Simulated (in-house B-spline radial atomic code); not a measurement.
# Ti³⁺: a fraction of an electron removed from 3d

Aim: the energy of Ti³⁺ as a fraction of an electron is removed from 3d, to see how far it bends away from a straight line.

Program: in-house B-spline radial atomic code version 1. Level of theory: non-relativistic PW91, spin-polarised, spherical fractional occupations, point nucleus, basis-set limit. These are calculated values, not measurements, unless marked.

**Experimental background.**

NIST Atomic Spectra Database reports: ionisation energy of Ti³⁺ 43.2672 eV.

The results are compared with them further down.

### 1 The system

| Quantity | Value |
| --- | --- |
| element | titanium (Z = 22) |
| charge | +3 |
| electrons | 19 |
| configuration | [Ar] 3d1 |
| Hamiltonian | non-relativistic |
| nucleus | point |

The outer shells:

[Ar] 3d1
```
[Ar] core
3d [↑ ][  ][  ][  ][  ]
```

Where spins are not typed, each open shell is filled with up spins first.

### 2 The start, at fraction 0

Settings, as recorded:

```ini
Z = 22
electrons = 19.0
configuration = [Ar] 3d1
hamiltonian = nr
method = pw91,pw91
spin_polarised = True
```

Main fields of the result record, rounded:

```text
{
  "status": "converged",
  "scf [iteration, energy, orbital gradient]": [
    [1, -840.715783824, 0.477],
    [2, -845.671160788, 0.291],
    [3, -847.42799277, 0.0744],
    [4, -847.575829206, 0.0178],
    [5, -847.581304913, 0.0106],
    [6, -847.584451597, 0.000751],
    [7, -847.584460609, 5.74e-05],
    [8, -847.584460671, 3.23e-06],
    [9, -847.584460671, 2.95e-07],
    [10, -847.584460671, 4.6e-09]
  ],
  "energy [hartree]": {"total": -847.584460671, "kinetic": 846.845123293, "nuclear": -1984.2587143, "coulomb": 330.930966925, "xc": -41.1018365874},
  "orbitals [hartree, bohr; first row names the columns]": [
    ["name", "occ", "eps", "<r>", "<r^2>", "<1/r>", "r_max", "density_at_nucleus", "spin_orbit_zeta"],
    ["1s up", 1.0, -179.02361, 0.070172, 0.0066082, 21.527, 0.046132, 3250.6, "-"],
    ["1s down", 1.0, -179.02388, 0.070172, 0.0066082, 21.527, 0.046132, 3250.6, "-"],
    ["2s up", 1.0, -20.773505, 0.3277, 0.12693, 4.491, 0.27133, 279.93, "-"],
    ["2s down", 1.0, -20.759527, 0.32754, 0.12678, 4.4933, 0.27126, 280.23, "-"],
    ["2p up", 3.0, -17.561278, 0.29093, 0.10435, 4.429, 0.22048, "-", 0.13761],
    ["2p down", 3.0, -17.550589, 0.29074, 0.1042, 4.4312, 0.22042, "-", 0.13776],
    ["3s up", 1.0, -3.4823706, 0.99868, 1.1464, 1.4044, 0.87047, 39.427, "-"],
    ["3s down", 1.0, -3.4411544, 0.99926, 1.1481, 1.4034, 0.87051, 39.354, "-"],
    ["3p up", 3.0, -2.6251891, 1.0575, 1.308, 1.292, 0.89467, "-", 0.016507],
    ["3p down", 3.0, -2.5845811, 1.059, 1.3126, 1.2904, 0.89476, "-", 0.016457],
    ["3d up", 1.0, -1.3035912, 1.2542, 1.9459, 1.0192, 0.91922, "-", 0.00090501]
  ],
  "sum_r [bohr^k]": {"-1": 90.19358, "1": 12.14226, "2": 12.99488},
  "density_at_nucleus [bohr^-3]": 7140.105,
  "spin_density_at_nucleus [bohr^-3]": -0.221715,
  "mass_velocity [hartree]": -17.42111,
  "darwin [hartree]": 13.13947
}
```

Wall time 0.13 s (1 thread, shared host).

### 3 0.07 electron removed from 3d

Settings, as recorded:

```ini
Z = 22
electrons = 18.93
configuration = [Ar] 3d0.93
hamiltonian = nr
method = pw91,pw91
spin_polarised = True
```

Main fields:

```text
{
  "status": "converged",
  "scf [iteration, energy, orbital gradient]": [
    [1, -840.708153416, 0.48],
    [2, -845.656436409, 0.286],
    [3, -847.339682008, 0.074],
    [4, -847.483049807, 0.0182],
    [5, -847.488703131, 0.0104],
    [6, -847.491746218, 0.000714],
    [7, -847.491754184, 5.39e-05],
    [8, -847.491754239, 2.79e-06],
    [9, -847.491754239, 2.6e-07],
    [10, -847.491754239, 4.03e-09]
  ],
  "energy [hartree]": {"total": -847.491754239, "kinetic": 846.754613391, "nuclear": -1983.18394743, "coulomb": 329.997703534, "xc": -41.0601237332},
  "orbitals [hartree, bohr; first row names the columns]": [
    ["name", "occ", "eps", "<r>"],
    ["1s up", 1.0, -179.07328, 0.070173],
    ["1s down", 1.0, -179.07352, 0.070173],
    ["2s up", 1.0, -20.825272, 0.3277],
    ["2s down", 1.0, -20.812086, 0.32754],
    ["2p up", 3.0, -17.612935, 0.29093],
    ["2p down", 3.0, -17.60285, 0.29075],
    ["3s up", 1.0, -3.5274022, 0.99749],
    ["3s down", 1.0, -3.4886805, 0.99807],
    ["3p up", 3.0, -2.669314, 1.0555],
    ["3p down", 3.0, -2.6311833, 1.0569],
    ["3d up", 0.93, -1.345232, 1.2454]
  ],
  "sum_r [bohr^k]": {"-1": 90.14472, "1": 12.03156, "2": 12.79129},
  "energy_minus_base [hartree]": 0.0927064323
}
```

It took 0.05 s on 1 thread, shared host.

energy_minus_base is the energy less that of the reference run.

### 4 0.24 electron removed from 3d

Settings, as recorded:

```ini
Z = 22
electrons = 18.76
configuration = [Ar] 3d0.76
hamiltonian = nr
method = pw91,pw91
spin_polarised = True
```

Main fields:

```text
{
  "status": "converged",
  "scf [iteration, energy, orbital gradient]": [
    [1, -840.693432459, 0.485],
    [2, -845.601967575, 0.273],
    [3, -847.113090454, 0.0727],
    [4, -847.245559144, 0.0189],
    [5, -847.251577677, 0.00988],
    [6, -847.25435411, 0.000631],
    [7, -847.254360061, 4.6e-05],
    [8, -847.254360102, 1.89e-06],
    [9, -847.254360102, 1.84e-07]
  ],
  "energy [hartree]": {"total": -847.254360102, "kinetic": 846.522647719, "nuclear": -1980.52414118, "coulomb": 327.704221168, "xc": -40.9570878081},
  "orbitals [hartree, bohr; first row names the columns]": [
    ["name", "occ", "eps", "<r>"],
    ["1s up", 1.0, -179.19622, 0.070173],
    ["1s down", 1.0, -179.19642, 0.070173],
    ["2s up", 1.0, -20.953413, 0.32768],
    ["2s down", 1.0, -20.942264, 0.32754],
    ["2p up", 3.0, -17.740822, 0.29091],
    ["2p down", 3.0, -17.732289, 0.29076],
    ["3s up", 1.0, -3.6382541, 0.99455],
    ["3s down", 1.0, -3.6058356, 0.99509],
    ["3p up", 3.0, -2.7779446, 1.0505],
    ["3p down", 3.0, -2.7460578, 1.0518],
    ["3d up", 0.76, -1.44803, 1.2249]
  ],
  "sum_r [bohr^k]": {"-1": 90.02382, "1": 11.76812, "2": 12.3172},
  "energy_minus_base [hartree]": 0.330100569
}
```

Run time: 0.04 s. Hardware: 1 thread, shared host.

### 5 0.35 electron removed from 3d

Settings, as recorded:

```ini
Z = 22
electrons = 18.65
configuration = [Ar] 3d0.65
hamiltonian = nr
method = pw91,pw91
spin_polarised = True
```

Main fields:

```text
{
  "status": "converged",
  "scf [iteration, energy, orbital gradient]": [
    [1, -840.685547624, 0.487],
    [2, -845.55207046, 0.265],
    [3, -846.957117693, 0.0716],
    [4, -847.082557312, 0.0193],
    [5, -847.088756712, 0.00957],
    [6, -847.091354639, 0.000582],
    [7, -847.091359603, 4.13e-05],
    [8, -847.091359636, 1.44e-06],
    [9, -847.091359636, 1.42e-07]
  ],
  "energy [hartree]": {"total": -847.091359636, "kinetic": 846.363240208, "nuclear": -1978.76622414, "coulomb": 326.200798619, "xc": -40.8891743252},
  "orbitals [hartree, bohr; first row names the columns]": [
    ["name", "occ", "eps", "<r>"],
    ["1s up", 1.0, -179.2775, 0.070174],
    ["1s down", 1.0, -179.27767, 0.070174],
    ["2s up", 1.0, -21.03812, 0.32767],
    ["2s down", 1.0, -21.028374, 0.32755],
    ["2p up", 3.0, -17.825372, 0.2909],
    ["2p down", 3.0, -17.817912, 0.29077],
    ["3s up", 1.0, -3.7110679, 0.99261],
    ["3s down", 1.0, -3.6829121, 0.99311],
    ["3p up", 3.0, -2.8493099, 1.0473],
    ["3p down", 3.0, -2.8216344, 1.0484],
    ["3d up", 0.65, -1.515773, 1.2123]
  ],
  "sum_r [bohr^k]": {"-1": 89.94392, "1": 11.60151, "2": 12.0246},
  "energy_minus_base [hartree]": 0.493101035
}
```

It took 0.04 s on 1 thread, shared host.

### 6 0.39 electron removed from 3d

Settings, as recorded:

```ini
Z = 22
electrons = 18.61
configuration = [Ar] 3d0.61
hamiltonian = nr
method = pw91,pw91
spin_polarised = True
```

Main fields:

```text
{
  "status": "converged",
  "scf [iteration, energy, orbital gradient]": [
    [1, -840.67949476, 0.488],
    [2, -845.530379924, 0.262],
    [3, -846.898472149, 0.0712],
    [4, -847.021434941, 0.0194],
    [5, -847.027692852, 0.00948],
    [6, -847.030227102, 0.000566],
    [7, -847.03023176, 3.97e-05],
    [8, -847.030231791, 1.29e-06],
    [9, -847.030231791, 1.28e-07]
  ],
  "energy [hartree]": {"total": -847.030231791, "kinetic": 846.303433392, "nuclear": -1978.11989723, "coulomb": 325.65047944, "xc": -40.8642473976},
  "orbitals [hartree, bohr; first row names the columns]": [
    ["name", "occ", "eps", "<r>"],
    ["1s up", 1.0, -179.30739, 0.070174],
    ["1s down", 1.0, -179.30755, 0.070174],
    ["2s up", 1.0, -21.069265, 0.32766],
    ["2s down", 1.0, -21.060047, 0.32755],
    ["2p up", 3.0, -17.856463, 0.2909],
    ["2p down", 3.0, -17.849406, 0.29077],
    ["3s up", 1.0, -3.7377509, 0.9919],
    ["3s down", 1.0, -3.711181, 0.99238],
    ["3p up", 3.0, -2.8754644, 1.0461],
    ["3p down", 3.0, -2.8493537, 1.0472],
    ["3d up", 0.61, -1.54064, 1.2078]
  ],
  "sum_r [bohr^k]": {"-1": 89.91454, "1": 11.54163, "2": 11.92076},
  "energy_minus_base [hartree]": 0.55422888
}
```

Run time: 0.04 s. Hardware: 1 thread, shared host.

### 7 0.5 electron removed from 3d

Settings, as recorded:

```ini
Z = 22
electrons = 18.5
configuration = [Ar] 3d0.5
hamiltonian = nr
method = pw91,pw91
spin_polarised = True
```

Main fields:

```text
{
  "status": "converged",
  "scf [iteration, energy, orbital gradient]": [
    [1, -840.669821106, 0.489],
    [2, -845.463830997, 0.253],
    [3, -846.732171221, 0.0699],
    [4, -846.848236147, 0.0196],
    [5, -846.854613923, 0.00921],
    [6, -846.856970161, 0.000522],
    [7, -846.856974078, 3.59e-05],
    [8, -846.856974103, 9.47e-07],
    [9, -846.856974103, 9.45e-08]
  ],
  "energy [hartree]": {"total": -846.856974103, "kinetic": 846.133849142, "nuclear": -1976.3232199, "coulomb": 324.127483474, "xc": -40.7950868178},
  "orbitals [hartree, bohr; first row names the columns]": [
    ["name", "occ", "eps", "<r>"],
    ["1s up", 1.0, -179.39049, 0.070174],
    ["1s down", 1.0, -179.39062, 0.070174],
    ["2s up", 1.0, -21.155846, 0.32764],
    ["2s down", 1.0, -21.148126, 0.32755],
    ["2p up", 3.0, -17.9429, 0.29089],
    ["2p down", 3.0, -17.936988, 0.29078],
    ["3s up", 1.0, -3.8116802, 0.98994],
    ["3s down", 1.0, -3.7895701, 0.99035],
    ["3p up", 3.0, -2.9479373, 1.0429],
    ["3p down", 3.0, -2.9262217, 1.0438],
    ["3d up", 0.5, -1.6096525, 1.1957]
  ],
  "sum_r [bohr^k]": {"-1": 89.83287, "1": 11.37885, "2": 11.64191},
  "energy_minus_base [hartree]": 0.727486568
}
```

Run time: 0.04 s. Hardware: 1 thread, shared host.

### 8 0.62 electron removed from 3d

Settings, as recorded:

```ini
Z = 22
electrons = 18.38
configuration = [Ar] 3d0.38
hamiltonian = nr
method = pw91,pw91
spin_polarised = True
```

Main fields:

```text
{
  "status": "converged",
  "scf [iteration, energy, orbital gradient]": [
    [1, -840.653448163, 0.488],
    [2, -845.376394608, 0.244],
    [3, -846.541863394, 0.0684],
    [4, -846.650615691, 0.0198],
    [5, -846.657076998, 0.00888],
    [6, -846.659244166, 0.000479],
    [7, -846.659247428, 3.21e-05],
    [8, -846.659247447, 6.46e-07],
    [9, -846.659247447, 6.44e-08]
  ],
  "energy [hartree]": {"total": -846.659247447, "kinetic": 845.940198688, "nuclear": -1974.33128203, "coulomb": 322.450492181, "xc": -40.7186562815},
  "orbitals [hartree, bohr; first row names the columns]": [
    ["name", "occ", "eps", "<r>"],
    ["1s up", 1.0, -179.48265, 0.070175],
    ["1s down", 1.0, -179.48275, 0.070175],
    ["2s up", 1.0, -21.251836, 0.32763],
    ["2s down", 1.0, -21.24583, 0.32756],
    ["2p up", 3.0, -18.038743, 0.29087],
    ["2p down", 3.0, -18.034143, 0.29079],
    ["3s up", 1.0, -3.8932311, 0.98776],
    ["3s down", 1.0, -3.8761512, 0.9881],
    ["3p up", 3.0, -3.0278951, 1.0394],
    ["3p down", 3.0, -3.0111291, 1.0401],
    ["3d up", 0.38, -1.6859688, 1.1829]
  ],
  "sum_r [bohr^k]": {"-1": 89.74233, "1": 11.2043, "2": 11.34829},
  "energy_minus_base [hartree]": 0.925213224
}
```

Wall time 0.04 s (1 thread, shared host).

### 9 0.69 electron removed from 3d

Settings, as recorded:

```ini
Z = 22
electrons = 18.31
configuration = [Ar] 3d0.31
hamiltonian = nr
method = pw91,pw91
spin_polarised = True
```

Main fields:

```text
{
  "status": "converged",
  "scf [iteration, energy, orbital gradient]": [
    [1, -840.641410407, 0.487],
    [2, -845.318280486, 0.238],
    [3, -846.426519748, 0.0674],
    [4, -846.5311068, 0.0199],
    [5, -846.537593756, 0.00868],
    [6, -846.539653629, 0.000455],
    [7, -846.539656567, 3e-05],
    [8, -846.539656584, 5.01e-07],
    [9, -846.539656584, 4.96e-08]
  ],
  "energy [hartree]": {"total": -846.539656584, "kinetic": 845.823018604, "nuclear": -1973.154089, "coulomb": 321.465032919, "xc": -40.6736191041},
  "orbitals [hartree, bohr; first row names the columns]": [
    ["name", "occ", "eps", "<r>"],
    ["1s up", 1.0, -179.53712, 0.070175],
    ["1s down", 1.0, -179.5372, 0.070175],
    ["2s up", 1.0, -21.308561, 0.32762],
    ["2s down", 1.0, -21.303595, 0.32756],
    ["2p up", 3.0, -18.095389, 0.29086],
    ["2p down", 3.0, -18.091584, 0.29079],
    ["3s up", 1.0, -3.9412258, 0.98648],
    ["3s down", 1.0, -3.9271602, 0.98677],
    ["3p up", 3.0, -3.0749593, 1.0373],
    ["3p down", 3.0, -3.0611559, 1.0379],
    ["3d up", 0.31, -1.7309721, 1.1757]
  ],
  "sum_r [bohr^k]": {"-1": 89.68882, "1": 11.10388, "2": 11.18182},
  "energy_minus_base [hartree]": 1.04480409
}
```

Wall time 0.04 s (1 thread, shared host).

### 10 0.75 electron removed from 3d

Settings, as recorded:

```ini
Z = 22
electrons = 18.25
configuration = [Ar] 3d0.25
hamiltonian = nr
method = pw91,pw91
spin_polarised = True
```

Main fields:

```text
{
  "status": "converged",
  "scf [iteration, energy, orbital gradient]": [
    [1, -840.627520493, 0.487],
    [2, -845.263965338, 0.233],
    [3, -846.325048551, 0.0665],
    [4, -846.42616206, 0.0199],
    [5, -846.432660518, 0.00851],
    [6, -846.434631215, 0.000436],
    [7, -846.434633907, 2.83e-05],
    [8, -846.434633922, 3.91e-07],
    [9, -846.434633922, 3.84e-08]
  ],
  "energy [hartree]": {"total": -846.434633922, "kinetic": 845.720081087, "nuclear": -1972.13620252, "coulomb": 320.61624761, "xc": -40.6347600967},
  "orbitals [hartree, bohr; first row names the columns]": [
    ["name", "occ", "eps", "<r>"],
    ["1s up", 1.0, -179.58423, 0.070175],
    ["1s down", 1.0, -179.58429, 0.070175],
    ["2s up", 1.0, -21.357607, 0.32761],
    ["2s down", 1.0, -21.353556, 0.32756],
    ["2p up", 3.0, -18.144371, 0.29085],
    ["2p down", 3.0, -18.141266, 0.2908],
    ["3s up", 1.0, -3.9826076, 0.98538],
    ["3s down", 1.0, -3.9711727, 0.98562],
    ["3p up", 3.0, -3.1155431, 1.0356],
    ["3p down", 3.0, -3.1043236, 1.036],
    ["3d up", 0.25, -1.7698262, 1.1695]
  ],
  "sum_r [bohr^k]": {"-1": 89.64255, "1": 11.0186, "2": 11.04182},
  "energy_minus_base [hartree]": 1.14982675
}
```

Wall time 0.04 s (1 thread, shared host).

### 11 0.92 electron removed from 3d

Settings, as recorded:

```ini
Z = 22
electrons = 18.08
configuration = [Ar] 3d0.08
hamiltonian = nr
method = pw91,pw91
spin_polarised = True
```

Main fields:

```text
{
  "status": "converged",
  "scf [iteration, energy, orbital gradient]": [
    [1, -840.580818601, 0.481],
    [2, -845.089204758, 0.22],
    [3, -846.024536728, 0.0642],
    [4, -846.116119412, 0.0198],
    [5, -846.122586568, 0.00799],
    [6, -846.124315658, 0.000385],
    [7, -846.124317763, 2.38e-05],
    [8, -846.124317773, 1.95e-07]
  ],
  "energy [hartree]": {"total": -846.124317773, "kinetic": 845.415752291, "nuclear": -1969.20810462, "coulomb": 318.19146841, "xc": -40.5234338575},
  "orbitals [hartree, bohr; first row names the columns]": [
    ["name", "occ", "eps", "<r>"],
    ["1s up", 1.0, -179.71977, 0.070176],
    ["1s down", 1.0, -179.71979, 0.070176],
    ["2s up", 1.0, -21.498677, 0.32758],
    ["2s down", 1.0, -21.497338, 0.32756],
    ["2p up", 3.0, -18.285277, 0.29083],
    ["2p down", 3.0, -18.28425, 0.29081],
    ["3s up", 1.0, -4.1010496, 0.98223],
    ["3s down", 1.0, -4.0973066, 0.98231],
    ["3p up", 3.0, -3.2317234, 1.0305],
    ["3p down", 3.0, -3.2280525, 1.0307],
    ["3d up", 0.08, -1.8812879, 1.1527]
  ],
  "sum_r [bohr^k]": {"-1": 89.50946, "1": 10.78079, "2": 10.65798},
  "energy_minus_base [hartree]": 1.4601429
}
```

Wall time 0.04 s (1 thread, shared host).

### 12 1 electron removed from 3d

Settings, as recorded:

```ini
Z = 22
electrons = 18.0
configuration = [Ne] 3s2 3p6
hamiltonian = nr
method = pw91,pw91
spin_polarised = True
```

Main fields:

```text
{
  "status": "converged",
  "scf [iteration, energy, orbital gradient]": [
    [1, -840.551210569, 0.478],
    [2, -844.995751492, 0.214],
    [3, -845.876318423, 0.0633],
    [4, -845.963640702, 0.0198],
    [5, -845.970067312, 0.00774],
    [6, -845.971690057, 0.000363],
    [7, -845.971691936, 2.18e-05],
    [8, -845.971691945, 1.61e-07]
  ],
  "energy [hartree]": {"total": -845.971691945, "kinetic": 845.265988792, "nuclear": -1967.80780967, "coulomb": 317.040576345, "xc": -40.4704474153},
  "orbitals [hartree, bohr; up spins, the down spins are equal]": [
    ["name", "occ", "eps", "<r>"],
    ["1s up", 1.0, -179.7846, 0.070176],
    ["2s up", 1.0, -21.566129, 0.32756],
    ["2p up", 3.0, -18.352662, 0.29081],
    ["3s up", 1.0, -4.1573839, 0.98073],
    ["3p up", 3.0, -3.2869937, 1.0282]
  ],
  "sum_r [bohr^k]": {"-1": 89.44581, "1": 10.67078, "2": 10.48357},
  "energy_minus_base [hartree]": 1.61276873
}
```

It took 0.03 s on 1 thread, shared host.

### 13 The energy along the path

| fraction | energy change (eV) | less the straight line (eV) | level 3d up (eV) | sum of <r²> (bohr²) |
| --- | --- | --- | --- | --- |
| 0 | 0.0000 | 0.0000 | -35.473 | 12.995 |
| 0.07 | 2.5227 | -0.5493 | -36.606 | 12.791 |
| 0.24 | 8.9825 | -1.5501 | -39.403 | 12.317 |
| 0.35 | 13.4180 | -1.9420 | -41.246 | 12.025 |
| 0.39 | 15.0813 | -2.0341 | -41.923 | 11.921 |
| 0.5 | 19.7959 | -2.1469 | -43.801 | 11.642 |
| 0.62 | 25.1763 | -2.0328 | -45.878 | 11.348 |
| 0.69 | 28.4306 | -1.8505 | -47.102 | 11.182 |
| 0.75 | 31.2884 | -1.6259 | -48.159 | 11.042 |
| 0.92 | 39.7325 | -0.6423 | -51.192 | 10.658 |
| 1 | 43.8857 | 0.0000 | empty | 10.484 |

What this shows: From fraction 0 to 1 the energy changes by 43.886 eV. It sags under the straight line by up to 2.15 eV (at 0.5); exact theory is straight between whole electron numbers, so this convex bend is an error (delocalisation) that favours fractional charges. Slater's transition state, the slope from the orbital energy at fraction 0.5 (Janak's theorem), gives 43.801 eV for the whole step. The tabulated ionisation energy is 43.2672 ± 0.00019 eV (measured; NIST Atomic Spectra Database), so the whole step is off by +0.62 eV, and minus the highest level at fraction 0 (35.473 eV) by -7.79 eV. Open shells are averaged (over orientations, and over spins where the run is restricted), while tables refer to the lowest levels.
